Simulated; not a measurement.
# Ti2O3: a Ti vacancy, part 2 of 3

Aim: put a Ti vacancy into a supercell of Ti2O3 (R-3c host), relax it, and see where its spin, its levels and any extra charge sit.

DFT PBE, scalar-relativistic, plane waves, PAW.

### Step 4. The neutral defect

Contents of input.yaml:

```yaml
crystal:
  lattice:
    - [-5.106831, -2.94843, 4.592336]
    - [5.106831, -2.94843, 4.592336]
    - [0.0, 5.89686, 4.592336]
  atoms:
    - { symbol: Ti, position: [0.8510673106, 0.8495970444, 0.345173681] }
    - { symbol: Ti, position: [0.8503023572, 0.3447049591, 0.8509463088] }
    - { symbol: Ti, position: [0.3453159448, 0.8504514311, 0.8501152274] }
    - { symbol: Ti, position: [0.1631242532, 0.1626267721, 0.1633199824] }
    - { symbol: Ti, position: [0.6480156398, 0.6526429204, 0.1554918672] }
    - { symbol: Ti, position: [0.6532165566, 0.1549825328, 0.6478223204] }
    - { symbol: Ti, position: [0.155548605, 0.6474452035, 0.6530545668] }
    - { symbol: Ti, position: [0.6401946929, 0.1602800863, 0.1608530407] }
    - { symbol: Ti, position: [0.1612743266, 0.6395221568, 0.16068286] }
    - { symbol: Ti, position: [0.1608219144, 0.1604470668, 0.6401268322] }
    - { symbol: Ti, position: [0.6548226556, 0.6543471152, 0.6548071215] }
    - { symbol: Ti, position: [0.8430120007, 0.3466206881, 0.3481833911] }
    - { symbol: Ti, position: [0.3483519091, 0.8425875204, 0.3468332581] }
    - { symbol: Ti, position: [0.3471398165, 0.3476427426, 0.8432475242] }
    - { symbol: Ti, position: [0.8514164217, 0.8508656934, 0.8514238362] }
    - { symbol: O, position: [0.0818285543, 0.405608175, 0.2422585131], spin: 0.2 }
    - { symbol: O, position: [0.5977695154, 0.9051160385, 0.2517562533] }
    - { symbol: O, position: [0.595475986, 0.4050220928, 0.7498556344] }
    - { symbol: O, position: [0.0944398306, 0.9100620097, 0.750181432] }
    - { symbol: O, position: [0.2425018152, 0.0813700691, 0.4061582977], spin: 0.2 }
    - { symbol: O, position: [0.7499149934, 0.5949950989, 0.4053082063] }
    - { symbol: O, position: [0.7502307682, 0.0939409675, 0.9104428605] }
    - { symbol: O, position: [0.2520608849, 0.5971128884, 0.9054408378] }
    - { symbol: O, position: [0.4062204973, 0.2418021766, 0.0819559504], spin: 0.2 }
    - { symbol: O, position: [0.9108849538, 0.7495916277, 0.094236679] }
    - { symbol: O, position: [0.9056543027, 0.2513717884, 0.5976019047] }
    - { symbol: O, position: [0.4054434746, 0.7495303828, 0.5952753471] }
    - { symbol: O, position: [0.9112749008, 0.0964818383, 0.2480026777] }
    - { symbol: O, position: [0.4081395702, 0.6071159585, 0.2314156885], spin: 0.2 }
    - { symbol: O, position: [0.4075512863, 0.0931399233, 0.7448288555] }
    - { symbol: O, position: [0.9059780655, 0.5952648219, 0.7545973281] }
    - { symbol: O, position: [0.7449019947, 0.406944874, 0.09342813] }
    - { symbol: O, position: [0.2482031139, 0.9106598652, 0.0969259161] }
    - { symbol: O, position: [0.2314146263, 0.407439646, 0.6079258479], spin: 0.2 }
    - { symbol: O, position: [0.7548865169, 0.9055265162, 0.5956098264] }
    - { symbol: O, position: [0.6079485377, 0.2310039775, 0.4078921029], spin: 0.2 }
    - { symbol: O, position: [0.0935702591, 0.7442489958, 0.407377101] }
    - { symbol: O, position: [0.0969821541, 0.2475541845, 0.9112876928] }
    - { symbol: O, position: [0.5957993642, 0.754295885, 0.9059158009] }
magnetization:
  spin_polarized: true
basis:
  ecutwfc: 420
  fft_grid_basis: typed
kpoints:
  mp_grid: { grid: [3, 3, 3] }
hamiltonian:
  xc: pbe
  pseudopotentials: { kind: paw }
scf:
  occupations: { method: gaussian, width: 0.05 }
output:
  forces: true
  stress: false
  eigenvalues: true
  bader: true
  write_density: true
  volumetric_format: npy
  populations: true
```

Launch:

```bash
dft run input.yaml --threads 4 --pin off --max-ram 10240MiB --backend cpu --events-out ev --progress --plain --runs-dir out
```

Log:

```text
Warning: RAYON_NUM_THREADS=4 ignored (pool sized by the plan → 4); use --threads N
Engine: dft, aarch64-unknown-linux-gnu
Pseudopotentials: kind: paw
Pseudopotential: Ti, paw, valence charge 12, recommended cutoff 420 eV (normal), Ti.paw
Pseudopotential: O, paw, valence charge 6, recommended cutoff 420 eV (normal), O.paw
Functional definition: PBE
  parameter kappa = 0.804
  parameter beta = 0.06672455060314922
  exchange = pbe_x(kappa = kappa, mu = beta*pi^2/3)
  correlation = pbe_c(beta = beta)
Crystal: 39 atoms, lattice volume = 414.885 Å³
Basis set: ecut = 420 eV, 8121 PW (Γ), exchange–correlation on 100×100×100 points (8 copies of the dense FFT grid, shifted against one another)
Bands: 202, of which v1, the nominal top of the filled ones, is band 162 counted from 1 (161 counted from 0)
Symmetry: 1 space group operations
Space group: P1 (ITA 1), of the structure as read, at distance tolerance 7.5e-5 Å
Magnetic group: BNS 1.1 (UNI 1), of the structure as read, at distance tolerance 7.5e-5 Å
k-points: 14 of 27 (time reversal used)
Non-local potential: Ti, projectors of the file, l = 0: 3, l = 1: 2, l = 2: 3, l = 3: 1
Non-local potential: O, projectors of the file, l = 0: 2, l = 1: 2, l = 2: 1
PAW form: soft (Blöchl's): semilocal exchange-correlation on the pseudo side does not see the compensation charge
PAW one-centre angular grid: Ti, 590 points (default); XC on 64 Gauss nodes
PAW one-centre angular grid: O, 110 points (default); XC on 64 Gauss nodes
Initial density: superposition of atomic densities (chi_scale 0.1, normalization cell, long waves kept (reshape's long-wave potential 0.17 eV rms))
Starting moments: Σ|m| = 1.2 μB on 6 of 39 sites
Initial wavefunctions: pseudopotential atomic-orbital guess
Functional: x = pbe(κ = 0.804, μ = 0.2195149727645171), c = pbe(β = 0.06672455060314922)
SCF iter   1: F=—  HF=-51165.496796 eV  |F-HF|=—  |Δ(HF+E_count)|=         —  Δρ=3.99e-2 (↑3.99e-2 ↓3.52e-2)  dr2=3.98e1  dr2_m=1.43e-1  M=0.031 μB ∫|m|=0.270 μB  β_m=0.30  ethr=3.10e-3  ⟨swp⟩=5.0  Hψ=21423  notcnv=0
Mixer restart at iter 1: flushing history
preconditioner: auto → Kerker (q_TF=auto, 2.618 Å⁻¹)  [metal: Δε(μ)=0.025 eV  Ē_g=9.161 eV  σ=0.050 eV  W_gap=0.28  n_scr=122 (ndim 8)  ℏωp=26.0 eV  f_vac=0.004  D(μ)=14.45/eV (n_scr^D=98)]
spin=Collinear: Kerker preconditioning applied to the charge; magnetization (m = ρ↑ − ρ↓) channel mixes plain (no charge-response kernel on spin).
SCF iter   2: F=—  HF=-51161.081316 eV  |F-HF|=—  |Δ(HF+E_count)|=    4.42e0  Δρ=2.25e-2 (↑2.25e-2 ↓2.17e-2)  dr2=1.38e1  dr2_m=8.11e-2  M=0.017 μB ∫|m|=0.203 μB  β_m=0.44  ethr=3.10e-3  ⟨swp⟩=2.0  Hψ=7034  notcnv=0  defer=778
SCF iter   3: F=—  HF=-51164.888668 eV  |F-HF|=—  |Δ(HF+E_count)|=    3.81e0  Δρ=1.78e-2 (↑1.63e-2 ↓1.78e-2)  dr2=8.88e0  dr2_m=1.86e-2  M=0.000 μB ∫|m|=0.108 μB  β_m=0.50  ethr=3.10e-3  ⟨swp⟩=3.0  Hψ=8212  notcnv=0  defer=778
SCF iter   4: F=—  HF=-51167.804019 eV  |F-HF|=—  |Δ(HF+E_count)|=    2.92e0  Δρ=1.33e-2 (↑1.30e-2 ↓1.33e-2)  dr2=4.80e0  dr2_m=3.49e-3  M=-0.006 μB ∫|m|=0.064 μB  β_m=0.49  ethr=2.74e-3  ⟨swp⟩=2.0  Hψ=9736  notcnv=0  defer=848
SCF iter   5: F=—  HF=-51167.884742 eV  |F-HF|=—  |Δ(HF+E_count)|=   8.07e-2  Δρ=7.96e-3 (↑7.96e-3 ↓7.89e-3)  dr2=1.82e0  dr2_m=1.35e-4  M=-0.009 μB ∫|m|=0.064 μB  β_m=0.49  ethr=1.48e-3  ⟨swp⟩=2.4  Hψ=7905  notcnv=0  defer=848
SCF iter   6: F=—  HF=-51167.729846 eV  |F-HF|=—  |Δ(HF+E_count)|=   1.55e-1  Δρ=5.01e-3 (↑4.97e-3 ↓5.01e-3)  dr2=6.67e-1  dr2_m=1.36e-4  M=-0.007 μB ∫|m|=0.027 μB  β_m=0.51  ethr=5.61e-4  ⟨swp⟩=2.0  Hψ=6106  notcnv=0  defer=861
SCF iter   7: F=—  HF=-51167.699371 eV  |F-HF|=—  |Δ(HF+E_count)|=   3.05e-2  Δρ=2.43e-3 (↑2.32e-3 ↓2.43e-3)  dr2=1.26e-1  dr2_m=1.63e-4  M=-0.006 μB ∫|m|=0.016 μB  β_m=0.57  ethr=2.06e-4  ⟨swp⟩=2.2  Hψ=6229  notcnv=0  defer=846
SCF iter   8: F=—  HF=-51167.809821 eV  |F-HF|=—  |Δ(HF+E_count)|=   1.10e-1  Δρ=2.07e-3 (↑2.05e-3 ↓2.07e-3)  dr2=1.27e-1  dr2_m=6.97e-5  M=-0.003 μB ∫|m|=0.009 μB  β_m=0.52  ethr=3.90e-5  ⟨swp⟩=2.4  Hψ=8173  notcnv=0  defer=852
SCF iter   9: F=—  HF=-51167.816975 eV  |F-HF|=—  |Δ(HF+E_count)|=   7.15e-3  Δρ=8.66e-4 (↑8.62e-4 ↓8.66e-4)  dr2=2.26e-2  dr2_m=4.11e-5  M=-0.002 μB ∫|m|=0.007 μB  β_m=0.76  ethr=3.90e-5  ⟨swp⟩=2.1  Hψ=6229  notcnv=0  defer=837
[... 7 lines left out ...]
SCF iter  17: F=—  HF=-51167.825763 eV  |F-HF|=—  |Δ(HF+E_count)|=   5.96e-5  Δρ=6.19e-5 (↑6.19e-5 ↓6.16e-5)  dr2=1.25e-4  dr2_m=7.94e-9  M=-0.000 μB ∫|m|=0.000 μB  β_m=0.61  ethr=3.89e-8  ⟨swp⟩=2.0  Hψ=6715  notcnv=0  defer=837
SCF iter  18: F=—  HF=-51167.825777 eV  |F-HF|=—  |Δ(HF+E_count)|=   1.35e-5  Δρ=4.56e-5 (↑4.54e-5 ↓4.56e-5)  dr2=6.55e-5  dr2_m=1.30e-9  M=-0.000 μB ∫|m|=0.000 μB  β_m=0.51  ethr=3.85e-8  ⟨swp⟩=2.0  Hψ=5856  notcnv=0  defer=837
SCF iter  19: F=—  HF=-51167.825766 eV  |F-HF|=—  |Δ(HF+E_count)|=   1.05e-5  Δρ=2.04e-5 (↑2.04e-5 ↓2.04e-5)  dr2=1.07e-5  dr2_m=6.42e-10  M=-0.000 μB ∫|m|=0.000 μB  β_m=0.51  ethr=2.02e-8  ⟨swp⟩=2.0  Hψ=5902  notcnv=0  defer=837
SCF iter  20: F=—  HF=-51167.825767 eV  |F-HF|=—  |Δ(HF+E_count)|=   7.86e-7  Δρ=1.14e-5 (↑1.14e-5 ↓1.13e-5)  dr2=2.70e-6  dr2_m=5.14e-10  M=-0.000 μB ∫|m|=0.000 μB  β_m=0.70  ethr=3.30e-9  ⟨swp⟩=2.0  Hψ=6211  notcnv=0  defer=837
SCF iter  21: F=—  HF=-51167.825769 eV  |F-HF|=—  |Δ(HF+E_count)|=   1.40e-6  Δρ=1.38e-5 (↑1.38e-5 ↓1.37e-5)  dr2=6.74e-6  dr2_m=1.01e-10  M=-0.000 μB ∫|m|=0.000 μB  β_m=0.70  ethr=8.33e-10  ⟨swp⟩=2.0  Hψ=7472  notcnv=0  defer=837
SCF iter  22: F=—  HF=-51167.825769 eV  |F-HF|=—  |Δ(HF+E_count)|=   2.90e-8  Δρ=8.02e-6 (↑8.01e-6 ↓8.02e-6)  dr2=2.01e-6  dr2_m=5.45e-11  M=-0.000 μB ∫|m|=0.000 μB  β_m=0.62  ethr=8.33e-10  ⟨swp⟩=2.0  Hψ=7398  notcnv=0  defer=837
SCF iter  23: F=—  HF=-51167.825769 eV  |F-HF|=—  |Δ(HF+E_count)|=   5.10e-8  Δρ=3.95e-6 (↑3.92e-6 ↓3.95e-6)  dr2=5.85e-7  dr2_m=2.74e-11  M=-0.000 μB ∫|m|=0.000 μB  β_m=0.66  ethr=6.20e-10  ⟨swp⟩=2.0  Hψ=5886  notcnv=0  defer=837
SCF iter  24: F=—  HF=-51167.825769 eV  |F-HF|=—  |Δ(HF+E_count)|=   8.85e-8  Δρ=3.34e-6 (↑3.34e-6 ↓3.34e-6)  dr2=4.44e-7  dr2_m=6.35e-12  M=-0.000 μB ∫|m|=0.000 μB  β_m=0.57  ethr=1.80e-10  ⟨swp⟩=1.1  Hψ=5660  notcnv=0  defer=837
SCF iter  25: F=—  HF=-51167.825769 eV  |F-HF|=—  |Δ(HF+E_count)|=   1.11e-8  Δρ=3.16e-6 (↑3.14e-6 ↓3.16e-6)  dr2=3.03e-7  dr2_m=4.41e-12  M=-0.000 μB ∫|m|=0.000 μB  β_m=0.47  ethr=1.37e-10  ⟨swp⟩=2.0  Hψ=7213  notcnv=0  defer=837
SCF iter  26: F=-51167.825769 eV  HF=-51167.825769 eV  |F-HF|=4.18e-8  |Δ(HF+E_count)|=   8.08e-9  Δρ=1.28e-6 (↑1.28e-6 ↓1.28e-6)  dr2=5.84e-8  dr2_m=1.81e-12  M=-0.000 μB ∫|m|=0.000 μB  ethr=3.09e-11  ⟨swp⟩=10.7  Hψ=23722  notcnv=0
SCF 1 converged in 26 iterations: F = -51167.825769 eV  dr2 = 5.84e-8
WARN: the starting moments were not kept: the SCF closed with an absolute magnetisation of 1.2e-5 μB, where they sum to 1.2 μB in size (6 sites). That is at most 0.1 of that sum. Measured as dr2_m measures the in/out step, that magnetisation stands 9.7e-12 eV from none, at or under the dr2_threshold of 1.0e-7 eV: it is no larger than a step whose dr2_m would equal this threshold. The system may hold no moment; this SCF shows only that its start led to no more than that. To try another start: raise the starting moments (crystal.atoms[].spin, magnetization.per_species, magnetization.initial_magnetization, or on a non-collinear deck that types none of these the spinor_matrix: blocks that start its atoms; where the total moment is fixed, keep their sum and leave initial_magnetization as it is; typed ones take the place of any that the run laid by itself, positive ones on a crystal's lanthanoids without a Hubbard term where scf.initial_density.shell_occupations: [] is typed) or, if the notice of its spin-set hold's release reads "site moments contracting" or "site moments show no strong build", lengthen the hold (scf.mixing.spin_hold: { on: { confirm: 4 } }). Each may lead to a state that holds a moment. A second SCF, from the converged charge density, with the starting moments and any scf.initial_density.shell_occupations laid on it anew, would have followed, and was not run: the deck does not ask for one (magnetization.retry_lost_moments is false, the default). To let it run, set magnetization.retry_lost_moments: true and run the deck again, where that key's refused combinations let it; where memory then withholds it, that run's warning says so.
SCF converged after 26 iterations
Magnetization: -0.0000 μB (162.0000 up, 162.0000 down)
Absolute magnetization: 0.0000 μB (∫|ρ↑−ρ↓|, with the PAW one-centre terms)
Spin contamination: 0.0000 ħ² per cell (⟨S²⟩ above its minimum at these occupations)
Per-site moments (μB) at R_I (Å): [(-1.5211389133365859e-6, 0.8245095010428416), (-1.4303679178533546e-6, 0.8245324636371519), (-8.234994954188564e-7, 0.8249878609044552), (-7.302854258977499e-7, 0.8212419632007381), (4.6294392966709766e-8, 0.7796750366423587), (4.681438562513485e-8, 0.7797223472732109), (-1.364678080270489e-7, 0.7797376206935828), (2.434483816810646e-8, 0.79612857867202), (5.0955936107794236e-8, 0.7965840446272833), (-9.9442857188615e-8, 0.7964187099850875), (1.1180471138233125e-6, 0.8318092321836529), (4.576014665568357e-7, 0.812309662494607), (3.506272843352257e-7, 0.8124089941905481), (3.3087456904168366e-7, 0.8120004290418841), (-1.8778637614391892e-7, 0.8192327848955216), (-2.57505964366634e-8, 0.7965840446272833), (-2.7063624851968402e-8, 0.833119325797168), (-7.879446897330891e-8, 0.8260638350454), (-7.308806837177906e-9, 0.8195725166510491), (-1.5397527086040132e-8, 0.7964187099850875), (-7.840938865788287e-8, 0.8257265853638441), (-1.0609917770859483e-8, 0.8195227706245845), (-2.608025392715435e-8, 0.8332391582832808), (-2.5277006039835676e-8, 0.79612857867202), (-1.172128792400388e-8, 0.8192327848955216), (-2.7354469115930404e-8, 0.8332078004832566), (-7.422708560114162e-8, 0.8258589800840683), (5.288886635284402e-8, 0.8274698806328669), (-7.797408346314669e-8, 0.7796750366423587), (-3.4814854676504454e-8, 0.8249878609044552), (-2.788167957734099e-9, 0.8329065997476675), (-2.0195720958617462e-8, 0.8245324636371519), (3.840092987072299e-8, 0.8272111541584108), (-6.755161647287289e-8, 0.7797376206935828), (-1.2654314445338153e-8, 0.8327259779503873), (-8.034610726654921e-8, 0.7797223472732109), (-1.1993977747557172e-8, 0.8245095010428416), (5.334370478588824e-8, 0.8269844318911656), (-2.207506289411889e-8, 0.8330501334804703)]
Free energy (F): -51167.825769 eV
Harris-Foulkes:  -51167.825769 eV  (|F-HF|=4.18e-8)
Internal energy: -51167.809334 eV  (E = F + TS)
E sigma→0 (E₀):  -51167.817552 eV
Entropy (-TS):   -0.016434 eV (-0.421 meV/atom)
Fermi energy:    12.486717 eV
--- Per-component energies (eV) ---
  E_band       = -2582.338327
  E_kinetic    = 8311.464051
  E_local      = -21133.206316  (includes V_loc(G=0)·N_el)
  E_nonlocal   = 1235.657007
  E_hartree    = 8253.156887
  E_xc         = -3249.946229
  E_vxc        = -4112.472891  (∫ρ·V_xc dr)
  E_paw        = -19490.760431  (= ΣΔE_a)
  E_vpaw       = -3390.161259  (= ΣTr[D̂ρ^β])
  E_aug_tail   = 0.060840  (compensation charges beyond the density's cutoff)
  E_ewald      = -25094.235144
  E_smearing   = -0.016434  (= −TS)
  E_closure    = -0.000000  (closes the sum)
  Σ components = -51167.825769   (vs F -51167.825769, Δ=0.00e0)
--- Forces (eV/Å), atoms counted from 1 ---
  atom   1  Ti     0.00311074    -0.00008925     0.00029743
  atom   2  Ti     0.00951042    -0.00646672    -0.00161658
  atom   3  Ti    -0.00081455    -0.00819880    -0.00089908
  atom   4  Ti     0.00099996    -0.00464533     0.03617225
  atom   5  Ti     0.00287686    -0.00029451    -0.00463593
  atom   6  Ti     0.00784428    -0.00905312     0.00315587
  atom   7  Ti    -0.01163118     0.00386602    -0.00432401
  atom   8  Ti    -0.00262598     0.00955658     0.00842084
  atom   9  Ti    -0.00451283    -0.00138397     0.00085529
  atom  10  Ti     0.00909870    -0.00490259     0.00575722
  atom  11  Ti     0.00395970    -0.00691454    -0.03408816
  atom  12  Ti    -0.01283524    -0.00201239    -0.00766038
  atom  13  Ti     0.00032073    -0.00123298    -0.01147981
  atom  14  Ti     0.01075283    -0.00633320    -0.01881368
  atom  15  Ti    -0.00276170    -0.00836001     0.01198694
  atom  16  O     -0.01509698    -0.00164336    -0.00302641
  atom  17  O      0.00013222    -0.00604630     0.00588061
  atom  18  O     -0.00841823     0.00089854     0.00916348
  atom  19  O      0.01065014     0.00311222     0.00092463
  atom  20  O      0.00995684    -0.00728228    -0.01078264
  atom  21  O      0.00207546     0.00514023     0.01709338
  atom  22  O     -0.01156147     0.01238626     0.00052085
  atom  23  O      0.00927040     0.00990285     0.00998843
  atom  24  O      0.00715586     0.00889062    -0.01191242
  atom  25  O      0.00866014    -0.00252568    -0.00177864
  atom  26  O     -0.00561840     0.00110192     0.00424346
  atom  27  O     -0.00708756     0.00930277     0.01487500
  atom  28  O     -0.00812735     0.00260451    -0.00617917
  atom  29  O     -0.00197441    -0.00109356     0.00186869
  atom  30  O     -0.00875633     0.01151228    -0.01090836
  atom  31  O     -0.00874354    -0.00082352     0.00622698
  atom  32  O     -0.00336577    -0.00360489    -0.00218304
  atom  33  O      0.00328553    -0.00401625    -0.00472273
  atom  34  O      0.00157440    -0.00889996     0.00405945
  atom  35  O      0.00328118     0.00422951     0.00182063
  atom  36  O      0.00615105     0.01072300    -0.00690521
  atom  37  O      0.00576010    -0.00312110    -0.00072573
  atom  38  O     -0.00052569    -0.00003138    -0.00507952
  atom  39  O     -0.00196876     0.00574996     0.00443913
  max |Σ_I F_I| component: 2.91e-5 eV/Å
--- Band table (eV; the first three rows and the last of 28) ---
[... 4 lines left out ...]
--- Löwdin populations: 39 sites ---
  site symbol       q [e]    m [muB]
     0     Ti     10.8390    -0.0000
     1     Ti     10.8390    -0.0000
     2     Ti     10.8396    -0.0000
     3     Ti     10.7286    -0.0000
     4     Ti     10.8475     0.0000
     5     Ti     10.8466     0.0000
     6     Ti     10.8463    -0.0000
     7     Ti     10.7982     0.0000
     8     Ti     10.7983     0.0000
     9     Ti     10.7981    -0.0000
    10     Ti     10.8535     0.0000
    11     Ti     10.8382     0.0000
    12     Ti     10.8385     0.0000
    13     Ti     10.8378     0.0000
    14     Ti     10.8346    -0.0000
    15      O      6.6606    -0.0000
    16      O      6.6959    -0.0000
    17      O      6.6982    -0.0000
    18      O      6.7241     0.0000
    19      O      6.6604    -0.0000
    20      O      6.6976    -0.0000
    21      O      6.7239     0.0000
    22      O      6.6959    -0.0000
    23      O      6.6604    -0.0000
    24      O      6.7242     0.0000
    25      O      6.6960    -0.0000
    26      O      6.6981    -0.0000
    27      O      6.7117     0.0000
    28      O      6.6190    -0.0000
    29      O      6.6893    -0.0000
    30      O      6.7049     0.0000
    31      O      6.6890    -0.0000
    32      O      6.7116     0.0000
    33      O      6.6194    -0.0000
    34      O      6.7049    -0.0000
    35      O      6.6191    -0.0000
    36      O      6.6893     0.0000
    37      O      6.7117     0.0000
    38      O      6.7048    -0.0000
  spilling = 0.003414 (of n_electrons = 324.000000)
--- Bader charges: 39 sites ---
  site symbol  charge [e]  shift [e]    m [muB]
     0     Ti      1.9778     0.0015     0.0000
     1     Ti      1.9780     0.0015     0.0000
     2     Ti      1.9774     0.0015     0.0000
     3     Ti      2.1420     0.0023     0.0000
     4     Ti      1.9917     0.0023     0.0000
     5     Ti      1.9927     0.0023     0.0000
     6     Ti      1.9930     0.0023     0.0000
     7     Ti      2.0294     0.0022     0.0000
     8     Ti      2.0292     0.0022     0.0000
     9     Ti      2.0295     0.0022     0.0000
    10     Ti      1.9587     0.0014     0.0000
    11     Ti      1.9861     0.0019     0.0000
    12     Ti      1.9855     0.0019     0.0000
    13     Ti      1.9865     0.0019     0.0000
    14     Ti      1.9920     0.0018     0.0000
    15      O     -1.1898     0.0020     0.0000
    16      O     -1.2783     0.0010     0.0000
    17      O     -1.2847     0.0009     0.0000
    18      O     -1.2819     0.0007     0.0000
    19      O     -1.1898     0.0020     0.0000
    20      O     -1.2848     0.0009     0.0000
    21      O     -1.2819     0.0007     0.0000
    22      O     -1.2783     0.0010     0.0000
    23      O     -1.1899     0.0020     0.0000
    24      O     -1.2818     0.0007     0.0000
    25      O     -1.2782     0.0010     0.0000
    26      O     -1.2848     0.0009     0.0000
    27      O     -1.2661     0.0008     0.0000
    28      O     -1.1589     0.0024     0.0000
    29      O     -1.2737     0.0010     0.0000
    30      O     -1.2832     0.0009     0.0000
    31      O     -1.2735     0.0011     0.0000
    32      O     -1.2662     0.0008     0.0000
    33      O     -1.1589     0.0024     0.0000
    34      O     -1.2831     0.0009     0.0000
    35      O     -1.1589     0.0024     0.0000
    36      O     -1.2735     0.0010     0.0000
    37      O     -1.2660     0.0008     0.0000
    38      O     -1.2834     0.0009     0.0000
  estimated error of the sums over rays = 5.0e-4 e
```

It took 12 min on 4 threads of Arm Neoverse N1, shared host; peak memory 2.8 GiB.

Density of the defect cell less that of the perfect one in a lattice plane of the grid's cell (edges 7.47 and 7.47 Å, at 0.345 of the third edge), which holds Ti.

Ten even steps from ' ' (-9.76 e/Å³) to '@' (1.06 e/Å³):
```
@@%%@@@@@@@@%%%%%%@@@@@@@@@@@@@@@@@@@@@@@@@@@@@@
@@%%%%%%@@@@%%%%%%@@@@@@@@@@@@@@@@@@%%@@@@@@@@@@
@@%%%%%%%%%%%%%%%%@@@@@@@@@@@@@@@@%%%%%%%%@@@@@@
@@%%%%%%@@@@%%%%@@@@@@@@@@@@@@@@@@%%%%##%%%%@@@@
@@@@@@@@@@@@@@@@@@@@@@@@@@@@@@@@@@@@%%%%%%%%%%@@
@@@@@@@@@@@@@@@@@@@@@@@@@@@@@@@@@@@@@@@@@@@@@@@@
@@@@@@@@@@@@@@%%%%%%@@@@@@@@@@@@@@@@@@@@@@@@@@@@
@@@@@@@@@@@@%%%%%%%%%%@@@@@@@@@@@@@@@@@@@@@@@@@@
@@@@@@@@@@%%%%%%%%%%%%%%%%%%@@@@@@@@@@@@@@@@@@@@
@@@@@@@@%%%%%%%%%%%%%%%%%%%%%%%%@@@@@@@@@@@@@@@@
@@@@@@%%%%%%%%%%##%%%%%%%%%%%%%%%%@@@@@@@@@@@@@@
@@@@%%%%%%%%##++--==##%%%%%%%%%%%%@@@@@@@@@@@@@@
@@%%%%%%%%%%##::    ==%%%%%%%%%%%%@@@@@@@@%%%%@@
@@@@%%%%%%%%##==::::**%%%%%%%%%%%%@@%%%%%%%%%%@@
@@@@@@%%%%%%%%%%####%%%%%%%%%%@@@@@@%%%%%%%%%%@@
@@@@@@@@%%%%%%%%%%%%%%%%%%%%@@@@@@@@@@%%%%%%@@@@
@@@@@@@@@@@@%%%%%%%%%%%%%%@@@@@@@@@@@@%%%%%%@@@@
@@@@@@@@@@@@@@%%%%%%%%%%%%@@@@@@@@@@@@%%%%%%@@@@
@@@@@@@@@@@@@@@@%%%%%%%%%%@@@@@@@@@@@@%%%%%%@@@@
@@@@@@@@@@@@@@@@@@@@@@@@@@@@@@@@@@@@@@@@@@@@@@@@
```
Columns run along the first of these edges and rows up along the second, over one cell in 24 and 20 even steps from the bottom left corner. Atoms in the plane (fractional): Ti at (0.85, 0.85), Ti at (0.84, 0.35), Ti at (0.35, 0.84).

(Continued in part 3 of 3.)
